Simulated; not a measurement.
# Hf3N2: properties at the relaxed cell, part 2 of 2

This session takes Hf3N2 and sets out to compute bands, density of states and charges and compare with the cell as listed.

DFT PBE, scalar-relativistic, plane waves, PAW.

## 5. Changing settings: ecutwfc 18.4 Ry

input.yaml

```yaml
crystal:
  lattice:
    - [1.5994260774, 0.9234290764, 7.7548432223]
    - [-1.5994260774, 0.9234290764, 7.7548432223]
    - [0.0, -1.8468581527, 7.7548432223]
  atoms:
    - { symbol: Hf, position: [0.77941866, 0.77941866, 0.77941866] }
    - { symbol: Hf, position: [0.22058134, 0.22058134, 0.22058134] }
    - { symbol: Hf, position: [0.0, 0.0, 0.0] }
    - { symbol: "N", position: [0.61191553, 0.61191553, 0.61191553] }
    - { symbol: "N", position: [0.38808447, 0.38808447, 0.38808447] }
basis:
  ecutwfc: "18.4 Ry"
kpoints:
  mp_grid: { grid: [12, 12, 12] }
hamiltonian:
  xc: pbe
scf:
  occupations: { method: gaussian, width: 0.1 }
output:
  forces: true
  eigenvalues: true
  stress: true
```

Command:

```console
dft run input.yaml --threads 1 --pin off --max-ram 2560MiB --backend cpu --events-out ev --progress --plain --runs-dir out
```

The program printed, shortened:

```text
Warning: basis.ecutwfc = 250.34475346308957 eV is below the records' recommended 420 eV, and the density's cutoff is lower with it unless basis.ecutrho_ratio is high enough to keep the records' density cutoff: compare with a run at a higher cutoff
Warning: RAYON_NUM_THREADS=1 ignored (pool sized by the plan → 1); use --threads N
[...]
Pseudopotentials: kind: paw
Pseudopotential: Hf, paw, valence charge 26, recommended cutoff 420 eV (normal), Hf.paw
Pseudopotential: N, paw, valence charge 5, recommended cutoff 420 eV (normal), N.paw
Functional definition: PBE
[...]
Crystal: 5 atoms, lattice volume = 68.721 Å³
Basis set: ecut = 250.34475346308957 eV, 597 PW (Γ), FFT grids on a1−a3, a2−a3, a3, exchange–correlation on 36×36×90 points (8 copies of the dense FFT grid, shifted against one another)
Bands: 53, of which v1, the nominal top of the filled ones, is band 44 counted from 1 (43 counted from 0)
Symmetry: 12 space group operations
Space group: R-3m (ITA 166), of the structure as read, at distance tolerance 4.1e-5 Å
k-points: 189 of 1728
[...]
SCF iter   1: F=—  HF=-47935.166997 eV  |F-HF|=—  |Δ(HF+E_count)|=         —  Δρ=2.57e-2  dr2=5.90e-1  ethr=1.77e-3  ⟨swp⟩=3.5  Hψ=27874  notcnv=0  defer=16
[...]
SCF iter   9: F=-47934.355317 eV  HF=-47934.355317 eV  |F-HF|=8.27e-9  |Δ(HF+E_count)|=   4.77e-8  Δρ=3.69e-6  dr2=1.03e-8  ethr=1.14e-10  ⟨swp⟩=8.4  Hψ=32993  notcnv=0
[...]
SCF converged after 9 iterations
Free energy (F): -47934.355317 eV
[...]
E sigma→0 (E₀):  -47934.352155 eV
Entropy (-TS):   -0.006324 eV (-1.265 meV/atom)
Fermi energy:    21.941199 eV
[...]
--- Forces (eV/Å), atoms counted from 1 ---
  atom   1  Hf     0.00000000    -0.00000000    -0.00998497
  atom   2  Hf     0.00000000     0.00000000     0.00998497
  atom   3  Hf     0.00000000     0.00000000     0.00000000
  atom   4  N      0.00000000    -0.00000000    -0.16414339
  atom   5  N     -0.00000000     0.00000000     0.16414339
[...]
--- Stress (GPa, compression-positive) ---
        4.681210       0.000000      -0.000000
        0.000000       4.681210      -0.000000
       -0.000000      -0.000000       3.905372
  P = ⅓ Tr σ = 4.4226 GPa (44.226 kbar)
--- Band table (eV; the first three rows and the last of 189) ---
[...]
```

It took 9.3 s on 1 thread of Intel Xeon 6975P-C (Granite Rapids), shared host; peak memory 0.56 GiB.

```tsv
run	ending	energy change	pressure (GPa)	gap (eV)	force (eV/Å)	cycles	time
step 4	converged	0	5.0	0.00	0.18	10	22 s
variant	converged	+953.6 meV/atom	4.4	0.00	0.16	9	9.3 s
```

Changing the cutoff moves the energy by +953.6 meV/atom, and the pressure goes from 5.0 to 4.4 GPa. The lower cutoff gives the higher energy: the smaller basis describes the state less well. The log warns that the cutoff is under what these potentials recommend, so the shift is basis error. Cost: 9 SCF cycles against 10, 9.3 s against 22 s. These settings are too coarse to quote as the system's properties.

## 6. The listed cell with its atoms relaxed

input.yaml

```yaml
crystal:
  lattice:
    - [1.5994260774, 0.9234290764, 7.7548432223]
    - [-1.5994260774, 0.9234290764, 7.7548432223]
    - [0.0, -1.8468581527, 7.7548432223]
  atoms:
    - { symbol: Hf, position: [0.77941866, 0.77941866, 0.77941866] }
    - { symbol: Hf, position: [0.22058134, 0.22058134, 0.22058134] }
    - { symbol: Hf, position: [0.0, 0.0, 0.0] }
    - { symbol: "N", position: [0.61191553, 0.61191553, 0.61191553] }
    - { symbol: "N", position: [0.38808447, 0.38808447, 0.38808447] }
basis:
  ecutwfc: 420
kpoints:
  mp_grid: { grid: [12, 12, 12] }
hamiltonian:
  xc: pbe
scf:
  occupations: { method: gaussian, width: 0.1 }
output:
  forces: true
  stress: true
  eigenvalues: true
relax:
  adjacent_minimum: "off"
  f_tol: 0.01
  max_steps: 40
```

Command:

```console
dft run input.yaml --threads 1 --pin off --max-ram 2560MiB --backend cpu --events-out ev --progress --plain --runs-dir out
```

The program printed, shortened:

```text
[...]
relax step   5: F+E_penalty+E_count = -47939.12609054 eV  Δ(F+E_penalty+E_count) = -4.847e-5 eV  max|allowed force component| = 6.560e-4 eV/Å  Δτ_max = 0.0012 Å  (6 SCF iters, accepted)
SCF converged after 6 iterations
Free energy (F): -47939.126091 eV
[...]
E sigma→0 (E₀):  -47939.122827 eV
Entropy (-TS):   -0.006526 eV (-1.305 meV/atom)
Fermi energy:    21.992714 eV
[...]
--- Forces (eV/Å), atoms counted from 1 ---
  atom   1  Hf    -0.00000000     0.00000000     0.00065597
  atom   2  Hf     0.00000000    -0.00000000    -0.00065597
  atom   3  Hf    -0.00000000     0.00000000     0.00000000
  atom   4  N      0.00000000     0.00000000     0.00041941
  atom   5  N      0.00000000    -0.00000000    -0.00041941
[...]
--- Stress (GPa, compression-positive) ---
        5.046890       0.000000      -0.000000
        0.000000       5.046890      -0.000000
       -0.000000      -0.000000       4.233109
  P = ⅓ Tr σ = 4.7756 GPa (47.756 kbar)
--- Band table (eV; the first three rows and the last of 189) ---
[...]
--- Relaxed structure (5 steps of the walk, 4 accepted, 0 SCFs on fresh bases) ---
  F+E_penalty+E_count = -47939.12609054 eV   max|allowed force component| = 6.560e-4 eV/Å
  atoms:
    - { symbol: Hf, position: [0.779527405037513, 0.779527405037513, 0.779527405037513] }
    - { symbol: Hf, position: [0.22047259496248692, 0.22047259496248692, 0.22047259496248695] }
    - { symbol: Hf, position: [-1.8641291064109274e-20, -1.8641291064109274e-20, -1.8641291064613934e-20] }
    - { symbol: N, position: [0.6113299877554512, 0.6113299877554512, 0.6113299877554512] }
    - { symbol: N, position: [0.38867001224454856, 0.38867001224454856, 0.38867001224454856] }
```

It took 90 s on 1 thread of Intel Xeon 6975P-C (Granite Rapids), shared host; peak memory 0.77 GiB.

## 7. A run with other settings

input.yaml

```yaml
crystal:
  lattice:
    - [1.5994260774, 0.9234290764, 7.7548432223]
    - [-1.5994260774, 0.9234290764, 7.7548432223]
    - [0.0, -1.8468581527, 7.7548432223]
  atoms:
    - { symbol: Hf, position: [0.779527405, 0.779527405, 0.779527405] }
    - { symbol: Hf, position: [0.220472595, 0.220472595, 0.220472595] }
    - { symbol: Hf, position: [0.0, 0.0, 0.0] }
    - { symbol: "N", position: [0.6113299878, 0.6113299878, 0.6113299878] }
    - { symbol: "N", position: [0.3886700122, 0.3886700122, 0.3886700122] }
basis:
  ecutwfc: 420
  ecutrho_ratio: 2
kpoints:
  mp_grid: { grid: [12, 12, 12] }
hamiltonian:
  xc: pbe
scf:
  occupations: { method: gaussian, width: 0.1 }
  max_iter: 100
output:
  forces: true
  eigenvalues: true
  stress: true
```

Command:

```console
dft run input.yaml --threads 1 --pin off --max-ram 2560MiB --backend cpu --events-out ev --progress --plain --runs-dir out
```

The program printed, shortened:

```text
Warning: basis.ecutrho_ratio = 2 (ecutrho = 840 eV) is below the records' recommended 1680 eV
settings of this run that can trade accuracy for cost: basis.ecutrho_ratio < 4. Do not mix this run's numbers with those of runs without the same settings; the input reference describes each key
Warning: RAYON_NUM_THREADS=1 ignored (pool sized by the plan → 1); use --threads N
[...]
[... 4 set-up lines as earlier in the session ...]
[...]
Crystal: 5 atoms, lattice volume = 68.721 Å³
Basis set: ecut = 420 eV, 1351 PW (Γ), FFT grids on a1−a3, a2−a3, a3, exchange–correlation on 40×40×96 points (8 copies of the dense FFT grid, shifted against one another)
Bands: 53, of which v1, the nominal top of the filled ones, is band 44 counted from 1 (43 counted from 0)
[...]
SCF converged after 10 iterations
Free energy (F): -47939.127665 eV
[...]
E sigma→0 (E₀):  -47939.124402 eV
Entropy (-TS):   -0.006526 eV (-1.305 meV/atom)
Fermi energy:    21.992709 eV
[...]
--- Forces (eV/Å), atoms counted from 1 ---
  atom   1  Hf     0.00000000     0.00000000     0.00127801
  atom   2  Hf     0.00000000    -0.00000000    -0.00127801
  atom   3  Hf     0.00000000    -0.00000000    -0.00000000
  atom   4  N     -0.00000000     0.00000000     0.00052176
  atom   5  N     -0.00000000    -0.00000000    -0.00052176
[...]
--- Stress (GPa, compression-positive) ---
        5.112435       0.000000      -0.000000
        0.000000       5.112435      -0.000000
       -0.000000      -0.000000       4.291354
  P = ⅓ Tr σ = 4.8387 GPa (48.387 kbar)
--- Band table (eV; the first three rows and the last of 189) ---
[...]
settings of this run that can trade accuracy for cost: basis.ecutrho_ratio < 4. Do not mix this run's numbers with those of runs without the same settings; the input reference describes each key
```

It took 30 s on 1 thread of Intel Xeon 6975P-C (Granite Rapids), shared host; peak memory 0.8 GiB.

## 8. Checking the result

The program finished normally, with warnings (cutoff below recommended). Its log warns: «basis.ecutrho_ratio = 2 (ecutrho = 840 eV) is below the records' recommended 1680 eV»

The suspect setting: basis.ecutrho_ratio is 2. What could go wrong: density grid too coarse. Here it did no harm, as the sound run's energy shows (within 1 meV an atom).

The way back: delete basis.ecutrho_ratio (the default then holds).

```tsv
run	ending	energy change	pressure (GPa)	gap (eV)	force (eV/Å)	cycles	time
step 6	converged	0	4.8	0.00	0.00	-	90 s
altered	converged	-0.3 meV/atom	4.8	0.00	0.00	10	30 s
```

Changing the numerical grids leaves the energy as it was (-0.3 meV/atom).

## 9. What came out

The summary covers parts 1 to 2.

| quantity | value |
| --- | --- |
| gap | none (metal) |
| states at the Fermi level | 1.36 per eV per cell |
| Bader charges | Hf +0.89 to +2.00, N -1.89 e |
| listed cell | 5.0 meV/atom above the relaxed cell, 5.0 GPa, gap none (metal) |
| listed cell, atoms relaxed | 4.5 meV/atom above the relaxed cell, 4.8 GPa, gap none (metal) |
| step 3, run with hubbard.sites [{species: Hf, l: d, u_eff: 6.0}], hubbard.double_counting fll, lower_state_search standard (against step 2) | +3.65 eV/atom; the pressure goes from 0.0 to 8.8 GPa; the largest force goes from 0.00 to 0.42 eV/Å |
| step 5, run with ecutwfc 18.4 Ry (against step 4) | +953.6 meV/atom; the pressure goes from 5.0 to 4.4 GPa |
| step 7, run with ecutrho_ratio 2 (against step 6) | converged, 10 SCF cycles |

In words: Bands cross the Fermi level: a metal at this level of theory. Of the projected weight within 0.25 eV of the Fermi level, the largest part is Hf 5d (83 %). Charge transfer between the atoms is strong (Bader charges up to 2.0 e). These runs have no spin-orbit coupling; with Hf it would split and shift bands.
